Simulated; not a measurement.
# In3Pt2: a trial structure relaxed, part 2 of 2

Where does In3Pt2 go from the start given, structure listed in a database for this formula (P-3m1, No. 164)?

DFT PBE, scalar-relativistic, plane waves, PAW. The steps go on from the part before.

### Step 4. Results

This closing draws on all 2 parts. Changes of volume or cell count from the first structure of part 1.

Formation energies count from the elements, computed with the same settings in runs not shown here.

```
                          quantity                                                                       value
                              cell  a = 4.622 Å, b = 4.622 Å, c = 5.615 Å, α = 90.00°, β = 90.00°, γ = 120.00°
                       space group                                                             P-3m1 (No. 164)
                            volume                                                               20.78 Å³/atom
                   gap on the mesh                                                                none (metal)
formation energy from the elements                                                              -0.464 eV/atom
```

In words: The space group stayed P-3m1, and from the first guess the volume went from 20.19 to 20.78 Å³/atom. With -0.46 eV/atom it lies under the elements, which doesn't yet make it stable against other compounds of them. Spin-orbit coupling is left out for Pt.

Wall time of the runs with 5 atoms in the input: PBE single point, 4.3 s; PBE cell relaxation, 2.6 min. They ran on one thread of Intel Xeon Platinum 8488C (Sapphire Rapids). Launch command: `dft run input.yaml --threads 1 --pin off --max-ram 2560MiB --backend cpu --events-out ev --progress --plain --runs-dir out`. The times give a sense of scale, and aren't a controlled comparison. The hosts were shared, and the program was a development build.
